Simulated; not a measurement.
**Trans-[CrCl2(acac)2]2- (C₁₀H₁₄Cl₂CrO₄ (-2)) (quintet): single points with varied inputs**

Aim: run trans-[CrCl2(acac)2]2- (C₁₀H₁₄Cl₂CrO₄ (-2)) (quintet) under a spread of inputs, and see what each costs and gives.

Method: the settings change from run to run; program: unnamed code, Gaussian basis.

1 further run of the same task is left out (it didn't finish).

**1. The molecule**

The structure was relaxed beforehand with r2SCAN-D4/def2-SVP.

31 atoms, charge -2, spin multiplicity 5.

Atoms are counted from 1 here; the program's logs count them from 0.

Bond lengths: Cr1–Cl2 2.388 Å, Cr1–Cl3 2.388 Å, Cr1–O4 1.972 Å, Cr1–O10 1.972 Å, Cr1–O18 1.972 Å, Cr1–O24 1.972 Å, O4–C5 1.287 Å, C5–C6 1.511 Å, C5–C7 1.409 Å, C6–H11 1.103 Å, C6–H12 1.108 Å, C6–H13 1.108 Å, C7–C8 1.409 Å, C7–H14 1.097 Å, C8–C9 1.511 Å, C8–O10 1.287 Å, C9–H15 1.103 Å, C9–H16 1.108 Å and more. Angles: Cl2–Cr1–Cl3 180.0°, Cl2–Cr1–O4 90.0°, Cl2–Cr1–O10 90.0°, Cl2–Cr1–O18 90.0°, Cl2–Cr1–O24 90.0°, Cl3–Cr1–O4 90.0°, Cl3–Cr1–O10 90.0°, Cl3–Cr1–O18 90.0°, Cl3–Cr1–O24 90.0°, O4–Cr1–O10 91.4°, O4–Cr1–O18 179.9°, O4–Cr1–O24 88.6°, O10–Cr1–O18 88.6°, O10–Cr1–O24 180.0°, O18–Cr1–O24 91.4°, Cr1–O4–C5 126.7°, O4–C5–C6 114.3°, O4–C5–C7 125.7° and more.

**2. revPBE0/def2-mTZVPP**

Options: density fitting with def2-universal-jkfit, a grid of angular degree 11, D3(BJ) with three-body dispersion.

in.yaml reads:

```yaml
crystal:
  periodic: [false, false, false]
  atoms:
    - {symbol: Cr, position_ang: [-0.000538, 0.000500, -0.008563]}
    - {symbol: Cl, position_ang: [0.000318, -0.004652, 2.379588]}
    - {symbol: Cl, position_ang: [-0.001662, 0.006154, -2.396934]}
    - {symbol: O, position_ang: [1.970588, -0.055556, -0.010869]}
    - {symbol: C, position_ang: [2.769469, 0.953331, -0.006056]}
    - {symbol: C, position_ang: [4.235758, 0.586831, -0.000693]}
    - {symbol: C, position_ang: [2.382486, 2.307913, -0.001504]}
    - {symbol: C, position_ang: [1.041041, 2.738469, 0.000017]}
    - {symbol: C, position_ang: [0.722469, 4.215936, 0.005501]}
    - {symbol: O, position_ang: [0.006817, 1.972714, -0.004682]}
    - {symbol: H, position_ang: [4.897345, 1.469526, -0.004303]}
    - {symbol: H, position_ang: [4.471004, -0.032812, 0.887544]}
    - {symbol: H, position_ang: [4.473373, -0.042599, -0.881134]}
    - {symbol: H, position_ang: [3.170262, 3.070651, 0.003058]}
    - {symbol: H, position_ang: [1.626298, 4.848302, 0.012751]}
    - {symbol: H, position_ang: [0.101935, 4.467979, 0.888301]}
    - {symbol: H, position_ang: [0.110073, 4.477419, -0.880376]}
    - {symbol: O, position_ang: [-1.971968, 0.055764, -0.008525]}
    - {symbol: C, position_ang: [-2.770149, -0.953659, -0.001516]}
    - {symbol: C, position_ang: [-4.236741, -0.588372, 0.008954]}
    - {symbol: C, position_ang: [-2.382381, -2.308097, -0.000109]}
    - {symbol: C, position_ang: [-1.040777, -2.737862, -0.005531]}
    - {symbol: C, position_ang: [-0.720848, -4.214990, -0.001594]}
    - {symbol: O, position_ang: [-0.007093, -1.971300, -0.013653]}
    - {symbol: H, position_ang: [-4.897495, -1.471690, 0.007842]}
    - {symbol: H, position_ang: [-4.469271, 0.031095, 0.898016]}
    - {symbol: H, position_ang: [-4.478366, 0.040742, -0.870660]}
    - {symbol: H, position_ang: [-3.169722, -3.071267, 0.007018]}
    - {symbol: H, position_ang: [-1.624033, -4.848292, 0.005199]}
    - {symbol: H, position_ang: [-0.099837, -4.467580, 0.880763]}
    - {symbol: H, position_ang: [-0.108354, -4.474584, -0.887899]}
basis:
  gaussian: {orbitals: def2-mTZVPP, fitting: {mean_field: def2-universal-jkfit}, final_grid: {core_spheres: 5, valence_spheres: 4, degree: 11}}
total_charge: -2
magnetization: {spin_polarized: true, initial_magnetization: 4}
hamiltonian: {xc: {name: revPBE0}, dispersion: d3bjatm}
scf: {omitted_lower_state_checks: [starts]}
output: {forces: true}
```

Launch:

```
> dft run in.yaml --threads 2 --pin off --events-out ev --progress --plain --max-ram 22528MiB --backend cuda --devices 0, --max-vram 18GiB
```

The log of the run:

```text
Functional definition: revPBE0
  name "revPBE0"
  cite "Zhang & Yang, Phys. Rev. Lett. 80, 890 (1998) doi:10.1103/PhysRevLett.80.890"
  cite "Adamo & Barone, J. Chem. Phys. 110, 6158 (1999) doi:10.1063/1.478522"
  cite "Perdew, Burke & Ernzerhof, Phys. Rev. Lett. 77, 3865 (1996) doi:10.1103/PhysRevLett.77.3865"
  parameter a = 0.25
  parameter kappa = 1.245
  parameter beta = 0.06672455060314922
  exchange = (1 - a)*pbe_x(kappa = kappa, mu = beta*pi^2/3) + a*exact_x
  correlation = pbe_c(beta = beta)
these checks for a lower state are left out or cut short: starts
1830 factors; integrals over basis functions are off by at most 8.7e-1 eV
mean field evaluation 1: about -72225.7946 eV, gradient 7.3e1 eV
mean field evaluation 2: about -71733.9182 eV, gradient 3.9e2 eV
mean field evaluation 4: about -72245.4576 eV, gradient 3.1e1 eV
mean field evaluation 8: about -72249.1492 eV, gradient 3.8e-1 eV
mean field evaluation 16: about -72249.3185 eV, gradient 4.7e-2 eV
mean field evaluation 32: about -72249.4764 eV, gradient 1.3e-1 eV
mean field -72249.47664929 eV, -2655.1192944072 hartree, gradient 5.5e-7 eV, S^2 6.041610; 0 other end points of the search recorded, 0 dependent functions left out
the calculation of the forces begins
reference -72249.47667385 eV, -2655.1192953098 hartree; 85, 81 occupied and 358, 362 virtual orbitals, 1830 factors
Total energy: -72251.71055026 eV, -2655.2013887538 hartree
Atom 0 at    -0.000538     0.000500    -0.008563 Å, force    -0.002549     0.001478    -0.012820 eV/Å
Atom 1 at     0.000318    -0.004652     2.379588 Å, force     0.000250    -0.000716     0.328652 eV/Å
Atom 2 at    -0.001662     0.006154    -2.396934 Å, force     0.000006     0.000800    -0.330731 eV/Å
Atom 3 at     1.970588    -0.055556    -0.010869 Å, force     0.681053     0.188831     0.006260 eV/Å
Atom 4 at     2.769469     0.953331    -0.006056 Å, force    -0.133436     0.087241     0.014849 eV/Å
Atom 5 at     4.235758     0.586831    -0.000693 Å, force     0.062595    -0.125678    -0.006961 eV/Å
Atom 6 at     2.382486     2.307913    -0.001504 Å, force    -0.027139    -0.025837     0.007929 eV/Å
Atom 7 at     1.041041     2.738469     0.000017 Å, force     0.085661    -0.135385    -0.009342 eV/Å
Atom 8 at     0.722469     4.215936     0.005501 Å, force    -0.124533     0.069747    -0.011444 eV/Å
Atom 9 at     0.006817     1.972714    -0.004682 Å, force     0.209608     0.671573     0.010710 eV/Å
Atom 10 at     4.897345     1.469526    -0.004303 Å, force    -0.154754    -0.228917    -0.000408 eV/Å
Atom 11 at     4.471004    -0.032812     0.887544 Å, force    -0.071567     0.198106    -0.238646 eV/Å
Atom 12 at     4.473373    -0.042599    -0.881134 Å, force    -0.070269     0.207303     0.230853 eV/Å
Atom 13 at     3.170262     3.070651     0.003058 Å, force    -0.262468    -0.253092    -0.003399 eV/Å
Atom 14 at     1.626298     4.848302     0.012751 Å, force    -0.233555    -0.147923    -0.000369 eV/Å
Atom 15 at     0.101935     4.467979     0.888301 Å, force     0.202466    -0.071375    -0.230835 eV/Å
Atom 16 at     0.110073     4.477419    -0.880376 Å, force     0.198063    -0.085638     0.239084 eV/Å
Atom 17 at    -1.971968     0.055764    -0.008525 Å, force    -0.676364    -0.186928     0.008172 eV/Å
Atom 18 at    -2.770149    -0.953659    -0.001516 Å, force     0.131167    -0.091502     0.010680 eV/Å
Atom 19 at    -4.236741    -0.588372     0.008954 Å, force    -0.065803     0.126619    -0.006007 eV/Å
Atom 20 at    -2.382381    -2.308097    -0.000109 Å, force     0.026911     0.026449     0.003220 eV/Å
Atom 21 at    -1.040777    -2.737862    -0.005531 Å, force    -0.083653     0.136384     0.001811 eV/Å
Atom 22 at    -0.720848    -4.214990    -0.001594 Å, force     0.123611    -0.066416    -0.009723 eV/Å
Atom 23 at    -0.007093    -1.971300    -0.013653 Å, force    -0.209042    -0.674768     0.005729 eV/Å
Atom 24 at    -4.897495    -1.471690     0.007842 Å, force     0.155237     0.228762    -0.000603 eV/Å
Atom 25 at    -4.469271     0.031095     0.898016 Å, force     0.069902    -0.198019    -0.238218 eV/Å
Atom 26 at    -4.478366     0.040742    -0.870660 Å, force     0.074418    -0.207112     0.231780 eV/Å
Atom 27 at    -3.169722    -3.071267     0.007018 Å, force     0.261170     0.254324    -0.005236 eV/Å
Atom 28 at    -1.624033    -4.848292     0.005199 Å, force     0.233611     0.147343    -0.001150 eV/Å
Atom 29 at    -0.099837    -4.467580     0.880763 Å, force    -0.201176     0.071614    -0.231529 eV/Å
Atom 30 at    -0.108354    -4.474584    -0.887899 Å, force    -0.199422     0.082732     0.237691 eV/Å
Dipole moment:     0.001328     0.000052     0.009846 e Å
Checks for a lower state left out: starts
```

It took 12 s on 1 × H100 (card shared with other runs) with 2 threads of AMD EPYC 7R13, shared host.

Largest force 0.707 eV/Å, ⟨S²⟩ 6.042.

**3. LC-wPBE/aug-cc-pVDZ**

Set apart from the defaults: charge -1, multiplicity 2, atoms shaken by 0.03 Å, density fitting with def2-universal-jkfit.

in.yaml reads:

```yaml
crystal:
  periodic: [false, false, false]
  atoms:
    - {symbol: Cr, position_ang: [0.016295, -0.057919, -0.040831]}
    - {symbol: Cl, position_ang: [0.004812, -0.009137, 2.340323]}
    - {symbol: Cl, position_ang: [0.035070, 0.021400, -2.374155]}
    - {symbol: O, position_ang: [1.984880, -0.024452, -0.035769]}
    - {symbol: C, position_ang: [2.762469, 0.921800, 0.001478]}
    - {symbol: C, position_ang: [4.230327, 0.557142, -0.021315]}
    - {symbol: C, position_ang: [2.392795, 2.302654, -0.009015]}
    - {symbol: C, position_ang: [1.041352, 2.728521, 0.020597]}
    - {symbol: C, position_ang: [0.713261, 4.252803, 0.024054]}
    - {symbol: O, position_ang: [-0.036995, 1.956517, -0.015914]}
    - {symbol: H, position_ang: [4.907113, 1.422141, -0.005255]}
    - {symbol: H, position_ang: [4.433880, 0.022379, 0.895873]}
    - {symbol: H, position_ang: [4.471963, -0.066363, -0.878112]}
    - {symbol: H, position_ang: [3.187554, 3.068160, -0.031377]}
    - {symbol: H, position_ang: [1.618314, 4.861814, -0.001834]}
    - {symbol: H, position_ang: [0.135851, 4.440296, 0.917280]}
    - {symbol: H, position_ang: [0.103286, 4.425364, -0.905923]}
    - {symbol: O, position_ang: [-1.987105, 0.065760, -0.047750]}
    - {symbol: C, position_ang: [-2.780233, -0.937252, -0.004479]}
    - {symbol: C, position_ang: [-4.204787, -0.562461, 0.019318]}
    - {symbol: C, position_ang: [-2.429606, -2.320324, -0.026594]}
    - {symbol: C, position_ang: [-1.056351, -2.724580, -0.037853]}
    - {symbol: C, position_ang: [-0.728468, -4.215424, -0.008898]}
    - {symbol: O, position_ang: [0.000070, -2.012094, -0.027174]}
    - {symbol: H, position_ang: [-4.824382, -1.480326, 0.034170]}
    - {symbol: H, position_ang: [-4.478790, 0.033975, 0.933336]}
    - {symbol: H, position_ang: [-4.445682, 0.050191, -0.800567]}
    - {symbol: H, position_ang: [-3.165229, -3.108940, 0.020764]}
    - {symbol: H, position_ang: [-1.611228, -4.864497, -0.034926]}
    - {symbol: H, position_ang: [-0.067052, -4.484982, 0.944694]}
    - {symbol: H, position_ang: [-0.101090, -4.516555, -0.882139]}
basis:
  gaussian: {orbitals: aug-cc-pVDZ, fitting: {mean_field: def2-universal-jkfit}}
total_charge: -1
magnetization: {spin_polarized: true, initial_magnetization: 1}
hamiltonian: {xc: {name: LC-wPBE}}
scf: {omitted_lower_state_checks: [starts]}
```

Launched as before.

The log of the run:

```text
Functional definition: LC-wPBE
  name "LC-wPBE"
  cite "Vydrov & Scuseria, J. Chem. Phys. 125, 234109 (2006) doi:10.1063/1.2409292"
  cite "Heyd & Scuseria, J. Chem. Phys. 120, 7274 (2004) doi:10.1063/1.1668634"
  cite "Ernzerhof & Perdew, J. Chem. Phys. 109, 3313 (1998) doi:10.1063/1.476928"
  cite "Perdew, Burke & Ernzerhof, Phys. Rev. Lett. 77, 3865 (1996) doi:10.1103/PhysRevLett.77.3865"
  parent pbe
  parameter omega = 0.4/bohr
  exchange = pbe_x_sr(omega) + exact_x_lr(omega)
  correlation = pbe_c
these checks for a lower state are left out or cut short: starts
1830 factors; integrals over basis functions are off by at most 2.9e-1 eV
1830 factors; integrals over basis functions are off by at most 2.5e-3 eV
mean field evaluation 1: about -72219.5454 eV, gradient 6.6e1 eV
mean field evaluation 2: about -71961.6032 eV, gradient 3.3e2 eV
mean field evaluation 4: about -72237.3565 eV, gradient 1.8e1 eV
mean field evaluation 8: about -72238.6647 eV, gradient 6.2e-1 eV
mean field evaluation 16: about -72238.7133 eV, gradient 7.6e-2 eV
mean field evaluation 32: about -72239.8574 eV, gradient 2.6e-5 eV
mean field -72239.85743415 eV, -2654.7657947711 hartree, gradient 9.1e-6 eV, S^2 1.754081; 0 other end points of the search recorded, 0 dependent functions left out
reference -72239.85743418 eV, -2654.7657947719 hartree; 83, 82 occupied and 478, 479 virtual orbitals, 1830 factors
Total energy: -72239.85743418 eV, -2654.7657947719 hartree
Checks for a lower state left out: starts
```

Run time: 19 s. Hardware: 1 × H100 (card shared with other runs) with 2 threads of AMD EPYC 7R13, shared host; peak host memory 1.2 GiB.

⟨S²⟩ 1.754. The spin excess of 1.00 shows a contaminated determinant.

**4. B3LYP5/STO-3G**

This run has density fitting with def2-universal-jkfit.

in.yaml reads:

```yaml
crystal:
  periodic: [false, false, false]
  atoms:
    - {symbol: Cr, position_ang: [-0.000538, 0.000500, -0.008563]}
    - {symbol: Cl, position_ang: [0.000318, -0.004652, 2.379588]}
    - {symbol: Cl, position_ang: [-0.001662, 0.006154, -2.396934]}
    - {symbol: O, position_ang: [1.970588, -0.055556, -0.010869]}
    - {symbol: C, position_ang: [2.769469, 0.953331, -0.006056]}
    - {symbol: C, position_ang: [4.235758, 0.586831, -0.000693]}
    - {symbol: C, position_ang: [2.382486, 2.307913, -0.001504]}
    - {symbol: C, position_ang: [1.041041, 2.738469, 0.000017]}
    - {symbol: C, position_ang: [0.722469, 4.215936, 0.005501]}
    - {symbol: O, position_ang: [0.006817, 1.972714, -0.004682]}
    - {symbol: H, position_ang: [4.897345, 1.469526, -0.004303]}
    - {symbol: H, position_ang: [4.471004, -0.032812, 0.887544]}
    - {symbol: H, position_ang: [4.473373, -0.042599, -0.881134]}
    - {symbol: H, position_ang: [3.170262, 3.070651, 0.003058]}
    - {symbol: H, position_ang: [1.626298, 4.848302, 0.012751]}
    - {symbol: H, position_ang: [0.101935, 4.467979, 0.888301]}
    - {symbol: H, position_ang: [0.110073, 4.477419, -0.880376]}
    - {symbol: O, position_ang: [-1.971968, 0.055764, -0.008525]}
    - {symbol: C, position_ang: [-2.770149, -0.953659, -0.001516]}
    - {symbol: C, position_ang: [-4.236741, -0.588372, 0.008954]}
    - {symbol: C, position_ang: [-2.382381, -2.308097, -0.000109]}
    - {symbol: C, position_ang: [-1.040777, -2.737862, -0.005531]}
    - {symbol: C, position_ang: [-0.720848, -4.214990, -0.001594]}
    - {symbol: O, position_ang: [-0.007093, -1.971300, -0.013653]}
    - {symbol: H, position_ang: [-4.897495, -1.471690, 0.007842]}
    - {symbol: H, position_ang: [-4.469271, 0.031095, 0.898016]}
    - {symbol: H, position_ang: [-4.478366, 0.040742, -0.870660]}
    - {symbol: H, position_ang: [-3.169722, -3.071267, 0.007018]}
    - {symbol: H, position_ang: [-1.624033, -4.848292, 0.005199]}
    - {symbol: H, position_ang: [-0.099837, -4.467580, 0.880763]}
    - {symbol: H, position_ang: [-0.108354, -4.474584, -0.887899]}
basis:
  gaussian: {orbitals: STO-3G, fitting: {mean_field: def2-universal-jkfit}}
total_charge: -2
magnetization: {spin_polarized: true, initial_magnetization: 4}
hamiltonian: {xc: {name: B3LYP5}}
scf: {omitted_lower_state_checks: [starts]}
output: {forces: true}
```

Launched as before.

The log of the run:

```text
Functional definition: B3LYP5
  name "B3LYP5"
  cite "Stephens, Devlin, Chabalowski & Frisch, J. Phys. Chem. 98, 11623 (1994) doi:10.1021/j100096a001"
  cite "Becke, Phys. Rev. A 38, 3098 (1988) doi:10.1103/PhysRevA.38.3098"
  cite "Lee, Yang & Parr, Phys. Rev. B 37, 785 (1988) doi:10.1103/PhysRevB.37.785"
  cite "Vosko, Wilk & Nusair, Can. J. Phys. 58, 1200 (1980) doi:10.1139/p80-159"
  parameter a0 = 0.2
  parameter ax = 0.72
  parameter ac = 0.81
  exchange = (1 - a0 - ax)*slater_x + ax*b88_x + a0*exact_x
  correlation = (1 - ac)*vwn5_c + ac*lyp_c
these checks for a lower state are left out or cut short: starts
1830 factors; integrals over basis functions are off by at most 1.3e-2 eV
mean field evaluation 1: about -71325.1462 eV, gradient 8.8e1 eV
mean field evaluation 2: about -70742.7352 eV, gradient 2.1e2 eV
mean field evaluation 4: about -71419.7205 eV, gradient 2.1e1 eV
mean field evaluation 8: about -71420.9563 eV, gradient 2.1e1 eV
mean field evaluation 16: about -71423.5664 eV, gradient 1.9e-3 eV
mean field -71423.56640205 eV, -2624.7676526432 hartree, gradient 1.9e-5 eV, S^2 6.029811; 0 other end points of the search recorded, 0 dependent functions left out
the calculation of the forces begins
reference -71423.56678384 eV, -2624.7676666739 hartree; 85, 81 occupied and 35, 39 virtual orbitals, 1830 factors
Total energy: -71423.56678384 eV, -2624.7676666739 hartree
Atom 0 at    -0.000538     0.000500    -0.008563 Å, force     0.000008     0.000139    -0.013778 eV/Å
Atom 1 at     0.000318    -0.004652     2.379588 Å, force     0.000478     0.001654    -0.694555 eV/Å
Atom 2 at    -0.001662     0.006154    -2.396934 Å, force    -0.000420    -0.001842     0.691885 eV/Å
Atom 3 at     1.970588    -0.055556    -0.010869 Å, force    -3.438729    -2.904274    -0.009915 eV/Å
Atom 4 at     2.769469     0.953331    -0.006056 Å, force     0.248712     2.205350     0.015412 eV/Å
Atom 5 at     4.235758     0.586831    -0.000693 Å, force     1.499824    -0.575277     0.001745 eV/Å
Atom 6 at     2.382486     2.307913    -0.001504 Å, force     0.989505     0.959651     0.006687 eV/Å
Atom 7 at     1.041041     2.738469     0.000017 Å, force     2.215126     0.178505    -0.003938 eV/Å
Atom 8 at     0.722469     4.215936     0.005501 Å, force    -0.526733     1.517490     0.004683 eV/Å
Atom 9 at     0.006817     1.972714    -0.004682 Å, force    -3.015658    -3.344936    -0.009610 eV/Å
Atom 10 at     4.897345     1.469526    -0.004303 Å, force    -0.043542    -0.096663    -0.000423 eV/Å
Atom 11 at     4.471004    -0.032812     0.887544 Å, force     0.142825     0.119449    -0.040701 eV/Å
Atom 12 at     4.473373    -0.042599    -0.881134 Å, force     0.149661     0.116882     0.037895 eV/Å
Atom 13 at     3.170262     3.070651     0.003058 Å, force    -0.039484    -0.038241    -0.000473 eV/Å
Atom 14 at     1.626298     4.848302     0.012751 Å, force    -0.097945    -0.040198     0.000182 eV/Å
Atom 15 at     0.101935     4.467979     0.888301 Å, force     0.122469     0.144141    -0.037570 eV/Å
Atom 16 at     0.110073     4.477419    -0.880376 Å, force     0.123049     0.139712     0.041236 eV/Å
Atom 17 at    -1.971968     0.055764    -0.008525 Å, force     3.438504     2.907323    -0.015052 eV/Å
Atom 18 at    -2.770149    -0.953659    -0.001516 Å, force    -0.248818    -2.207917     0.011574 eV/Å
Atom 19 at    -4.236741    -0.588372     0.008954 Å, force    -1.500022     0.574654     0.008250 eV/Å
Atom 20 at    -2.382381    -2.308097    -0.000109 Å, force    -0.990755    -0.958570     0.008520 eV/Å
Atom 21 at    -1.040777    -2.737862    -0.005531 Å, force    -2.210277    -0.176729     0.011236 eV/Å
Atom 22 at    -0.720848    -4.214990    -0.001594 Å, force     0.527433    -1.517671     0.000522 eV/Å
Atom 23 at    -0.007093    -1.971300    -0.013653 Å, force     3.010879     3.343411    -0.013162 eV/Å
Atom 24 at    -4.897495    -1.471690     0.007842 Å, force     0.043257     0.096603    -0.000367 eV/Å
Atom 25 at    -4.469271     0.031095     0.898016 Å, force    -0.143357    -0.119230    -0.040294 eV/Å
Atom 26 at    -4.478366     0.040742    -0.870660 Å, force    -0.147836    -0.117251     0.038790 eV/Å
Atom 27 at    -3.169722    -3.071267     0.007018 Å, force     0.039402     0.038327    -0.000751 eV/Å
Atom 28 at    -1.624033    -4.848292     0.005199 Å, force     0.097974     0.040420    -0.000482 eV/Å
Atom 29 at    -0.099837    -4.467580     0.880763 Å, force    -0.123034    -0.142965    -0.037985 eV/Å
Atom 30 at    -0.108354    -4.474584    -0.887899 Å, force    -0.122493    -0.141950     0.040442 eV/Å
Dipole moment:     0.000569    -0.000301     0.006414 e Å
Checks for a lower state left out: starts
```

Run time: 3.9 s. Hardware: 1 × H100 (card shared with other runs) with 2 threads of AMD EPYC 7R13, shared host.

Largest force 4.504 eV/Å, ⟨S²⟩ 6.030.

[end of part 1 of 2]
